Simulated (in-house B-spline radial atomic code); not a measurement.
# Lr⁵⁶⁺: ionisation energy by several methods

How far do functionals differ on the ionisation energy of Lr⁵⁶⁺? Each run solves Lr⁵⁶⁺ and then the next ion ([Kr] 4d10).

Program: in-house B-spline radial atomic code version 1. Level of theory: scalar-relativistic (X2C), several functionals, spin-polarised, exact exchange averaged over the configuration; spherical all-electron atom at the radial basis limit. These are calculated values, not measurements, unless marked.

**1. The system**

```
element       : lawrencium (Z = 103)
charge        : +56
electrons     : 47
configuration : [Kr] 4d10 4f1
nucleus       : Fermi, rms radius 5.947 fm
```

Outer shells as boxes (Hund's rule):

[Kr] 4d10 4f1
```
[Kr] core
4d [↑↓][↑↓][↑↓][↑↓][↑↓]
4f [↑ ][  ][  ][  ][  ][  ][  ]
```

Where spins are not typed, each open shell is filled with up spins first.

**2. HSE06**

The run's settings:

```ini
Z = 103
electrons = 47.0
configuration = [Kr] 4d10 4f1
hamiltonian = x2c
method = hse06
spin_polarised = True
nucleus = fermi
rms_radius = 5.946506266393366
mass_number = 266
atomic_mass = 266.119874
speed_of_light = 137.035999084
exact_exchange = averaged over the configuration
```

Started as:

```console
python run_scf.py task.json out
```

One command runs all members of the session, one after another, from task.json.

From the run's result record (rounded, not every field):

```text
status: converged
scf [iteration, energy, orbital gradient]:
  - [1, -35113.1103577, 12.1]
  - [2, -35259.5584212, 1.62]
  - [3, -35264.4728786, 0.65]
  - [4, -35265.2709685, 0.261]
  - [5, -35265.4172952, 0.0506]
  - [6, -35265.4235112, 0.000455]
  - [7, -35265.4235116, 1.03e-05]
  - [8, -35265.4235116, 2.51e-07]
energy [hartree]: {"total": -35265.4235116, "kinetic": 47162.6259383, "nuclear": -89185.6161922, "coulomb": 7238.25848314, "exact_exchange": -117.358611978, "xc": -363.33312884}
orbitals [hartree, bohr; first row names the columns]:
  - ["name", "occ", "eps", "<r>", "<r^2>", "<1/r>", "r_max"]
  - ["1s up", 1.0, -5737.3479, 0.010411, 0.0001609, 184.17, 0.0053579]
  - ["1s down", 1.0, -5737.3482, 0.010411, 0.0001609, 184.17, 0.0053579]
  - ["2s up", 1.0, -1209.867, 0.046726, 0.002667, 45.034, 0.039884]
  - ["2s down", 1.0, -1209.8635, 0.046726, 0.0026669, 45.034, 0.039884]
  - ["2p up", 3.0, -991.57738, 0.045273, 0.0025378, 29.021, 0.034575]
  - ["2p down", 3.0, -991.57351, 0.045272, 0.0025377, 29.021, 0.034575]
  - ["3s up", 1.0, -394.62327, 0.12247, 0.017335, 15.6, 0.1146]
  - ["3s down", 1.0, -394.52926, 0.12245, 0.017328, 15.605, 0.11458]
  - ["3p up", 3.0, -334.77218, 0.12831, 0.019219, 11.437, 0.11919]
  - ["3p down", 3.0, -334.66401, 0.12827, 0.01921, 11.44, 0.11917]
  - ["3d up", 5.0, -287.84217, 0.1186, 0.016387, 10.068, 0.098523]
  - ["3d down", 5.0, -287.74382, 0.11856, 0.016374, 10.071, 0.098498]
  - ["4s up", 1.0, -174.4585, 0.25199, 0.071769, 6.9312, 0.24727]
  - ["4s down", 1.0, -174.32934, 0.25205, 0.071804, 6.9271, 0.2473]
  - ["4p up", 3.0, -153.20715, 0.26914, 0.08231, 5.4927, 0.26459]
  - ["4p down", 3.0, -153.08856, 0.26924, 0.082362, 5.4893, 0.26463]
  - ["4d up", 5.0, -134.74862, 0.27154, 0.084507, 4.9185, 0.26345]
  - ["4d down", 5.0, -134.61769, 0.27167, 0.084585, 4.9147, 0.2635]
  - ["4f up", 1.0, -119.83418, 0.24952, 0.070395, 4.6027, 0.21578]
sum_r [bohr^k]: {"-1": 933.6363, "1": 7.671151, "2": 1.888084}
radius_at_0.001 [bohr]: 0.7912
radius_enclosing_fraction [bohr]: {"0.5": 0.1332, "0.9": 0.3294, "0.99": 0.466}
slater [hartree]:
  F0(4d up,4d up): 3.3036
  F2(4d up,4d up): 1.6709
  F4(4d up,4d up): 1.1379
  F0(4d up,4d down): 3.3027
  F2(4d up,4d down): 1.6707
  F4(4d up,4d down): 1.1378
  F0(4d up,4f up): 3.4142
  F2(4d up,4f up): 1.6891
  F4(4d up,4f up): 1.0938
  G1(4d up,4f up): 1.6547
  G3(4d up,4f up): 1.1669
  G5(4d up,4f up): 0.86508
  F0(4d down,4d down): 3.3018
  F2(4d down,4d down): 1.6705
  F4(4d down,4d down): 1.1377
  F0(4d down,4f up): 3.4133
  F2(4d down,4f up): 1.6888
  F4(4d down,4f up): 1.0937
  F0(4f up,4f up): 3.6223
  F2(4f up,4f up): 1.9587
  F4(4f up,4f up): 1.2891
  F6(4f up,4f up): 0.94693
ionisation_energy [hartree]: 121.074832
```

It took 0.94 s on 1 thread, shared host.

The run also solves the next ion with the same method; the record keeps the difference, ionisation_energy. radius_at_0.001 is where the density falls to 0.001 electrons per bohr³.

Radial density 4πr²n(r) and radial functions P(r) = rR(r):

| r (bohr) | 4πr²n | 4d down | 4f up |
| --- | --- | --- | --- |
| 0.000988 | 69.98 | 0.0002 | 0.0000 |
| 0.00142 | 94.28 | 0.0004 | 0.0000 |
| 0.00204 | 121.9 | 0.0009 | 0.0000 |
| 0.00292 | 148.7 | 0.0023 | 0.0000 |
| 0.00420 | 168.2 | 0.0057 | 0.0000 |
| 0.00602 | 171.3 | 0.0139 | 0.0002 |
| 0.00865 | 155.4 | 0.0338 | 0.0006 |
| 0.0124 | 135.3 | 0.0798 | 0.0021 |
| 0.0178 | 142.2 | 0.1809 | 0.0074 |
| 0.0256 | 186.2 | 0.3839 | 0.0248 |
| 0.0367 | 209.9 | 0.7270 | 0.0769 |
| 0.0527 | 174.7 | 1.1681 | 0.2186 |
| 0.0757 | 175.4 | 1.4181 | 0.5454 |
| 0.109 | 191.2 | 0.9167 | 1.1410 |
| 0.156 | 106.8 | -0.5486 | 1.8497 |
| 0.224 | 98.33 | -2.0031 | 2.1648 |
| 0.321 | 70.86 | -1.9337 | 1.6093 |
| 0.461 | 9.850 | -0.7748 | 0.6311 |
| 0.662 | 0.1624 | -0.1070 | 0.0988 |
| 0.951 | 0.0001487 | -0.0034 | 0.0040 |

Clear maxima of the radial density (full grid of the record): 0.0050, 0.037, 0.091, 0.27 bohr.

**3. ωB97X**

Changes to the settings of step 2:

```diff
@@ -4,3 +4,3 @@
 hamiltonian = x2c
-method = hse06
+method = wb97x
 spin_polarised = True
```

Main fields:

```text
status: converged
scf [iteration, energy, orbital gradient]:
  - [1, -35116.57951, 12.1]
  - [2, -35263.1465781, 1.66]
  - [3, -35268.1481629, 0.665]
  - [4, -35268.9582588, 0.266]
  - [5, -35269.1066995, 0.0522]
  - [6, -35269.1129987, 0.000591]
  - [7, -35269.1129993, 7.65e-06]
  - [8, -35269.1129993, 3.66e-07]
energy [hartree]: {"total": -35269.1129993, "kinetic": 47173.359728, "nuclear": -89197.3047482, "coulomb": 7239.2861171, "exact_exchange": -81.0411826739, "xc": -403.412913635}
orbitals [hartree, bohr; first row names the columns]:
  - ["name", "occ", "eps", "<r>"]
  - ["1s up", 1.0, -5733.8303, 0.010411]
  - ["1s down", 1.0, -5733.8305, 0.010411]
  - ["2s up", 1.0, -1208.6792, 0.046729]
  - ["2s down", 1.0, -1208.6755, 0.046728]
  - ["2p up", 3.0, -990.6396, 0.045273]
  - ["2p down", 3.0, -990.63581, 0.045273]
  - ["3s up", 1.0, -394.10767, 0.1225]
  - ["3s down", 1.0, -394.0193, 0.12247]
  - ["3p up", 3.0, -334.38806, 0.12833]
  - ["3p down", 3.0, -334.28697, 0.1283]
  - ["3d up", 5.0, -287.59618, 0.11862]
  - ["3d down", 5.0, -287.50837, 0.11858]
  - ["4s up", 1.0, -174.30034, 0.25193]
  - ["4s down", 1.0, -174.1797, 0.252]
  - ["4p up", 3.0, -153.10563, 0.26907]
  - ["4p down", 3.0, -152.99678, 0.26916]
  - ["4d up", 5.0, -134.74506, 0.27132]
  - ["4d down", 5.0, -134.62736, 0.27145]
  - ["4f up", 1.0, -119.84623, 0.24932]
sum_r [bohr^k]: {"-1": 933.792, "1": 7.66858, "2": 1.886144}
ionisation_energy [hartree]: 121.091116
```

It took 0.88 s on 1 thread, shared host.

**4. LC-ωPBE**

Changes to the settings of step 3:

```diff
@@ -4,3 +4,3 @@
 hamiltonian = x2c
-method = wb97x
+method = lc_wpbe
 spin_polarised = True
```

Main fields:

```text
status: converged
scf [iteration, energy, orbital gradient]:
  - [1, -35114.5939295, 12.1]
  - [2, -35260.3967609, 1.71]
  - [3, -35265.7858698, 0.679]
  - [4, -35266.6423187, 0.27]
  - [5, -35266.7942412, 0.0547]
  - [6, -35266.801393, 0.000498]
  - [7, -35266.8013936, 1.14e-05]
  - [8, -35266.8013936, 3.02e-07]
energy [hartree]: {"total": -35266.8013936, "kinetic": 47173.0534091, "nuclear": -89196.0542817, "coulomb": 7238.49615867, "exact_exchange": -10.364753003, "xc": -471.931926573}
orbitals [hartree, bohr; first row names the columns]:
  - ["name", "occ", "eps", "<r>"]
  - ["1s up", 1.0, -5727.7408, 0.010412]
  - ["1s down", 1.0, -5727.741, 0.010412]
  - ["2s up", 1.0, -1206.2868, 0.046733]
  - ["2s down", 1.0, -1206.2843, 0.046732]
  - ["2p up", 3.0, -988.69248, 0.045273]
  - ["2p down", 3.0, -988.68988, 0.045272]
  - ["3s up", 1.0, -393.0138, 0.12252]
  - ["3s down", 1.0, -392.93263, 0.12249]
  - ["3p up", 3.0, -333.508, 0.12835]
  - ["3p down", 3.0, -333.41782, 0.12833]
  - ["3d up", 5.0, -286.92166, 0.11865]
  - ["3d down", 5.0, -286.85088, 0.11862]
  - ["4s up", 1.0, -173.82445, 0.25188]
  - ["4s down", 1.0, -173.71129, 0.25195]
  - ["4p up", 3.0, -152.73352, 0.26917]
  - ["4p down", 3.0, -152.63327, 0.26925]
  - ["4d up", 5.0, -134.52889, 0.27146]
  - ["4d down", 5.0, -134.42796, 0.27158]
  - ["4f up", 1.0, -119.64389, 0.24949]
sum_r [bohr^k]: {"-1": 933.7787, "1": 7.671109, "2": 1.888091}
ionisation_energy [hartree]: 121.081146
```

Wall time 0.9 s (1 thread, shared host).

**5. Results**

| method | rung | total energy (hartree) | ΔSCF (eV) | −ε highest (eV) | ΔSCF less tabulated (eV) |
| --- | --- | --- | --- | --- | --- |
| HSE06 | range-separated hybrid | -35265.4235 | 3294.61 | 3260.85 (4f up) | +44.61 |
| ωB97X | range-separated hybrid | -35269.1130 | 3295.06 | 3261.18 (4f up) | +45.06 |
| LC-ωPBE | range-separated hybrid | -35266.8014 | 3294.79 | 3255.68 (4f up) | +44.79 |

The tabulated ionisation energy is 3250 ± 160 eV (tabulated theoretical; NIST Atomic Spectra Database). HSE06 comes nearest (+44.61 eV) and ωB97X is farthest (+45.06 eV, 1.4 %). The table's own uncertainty is as large as these misses, so the order means little. All methods miss on the same side by much the same amount, which points to something that they share. Relativistic terms that these runs lack can be as large as the gaps between close methods, so the nearest may be so by luck. Spin-orbit coupling is left out. Open shells are averaged (over orientations, and over spins where the run is restricted), while tables refer to the lowest levels.

What each method cost (CPU seconds, one thread, shared host; runs marked * also made radial tables):

| method | CPU time | miss (eV) |
| --- | --- | --- |
| ωB97X | 0.86 s | +45.06 |
| LC-ωPBE | 0.86 s | +44.79 |
| HSE06* | 0.92 s | +44.61 |
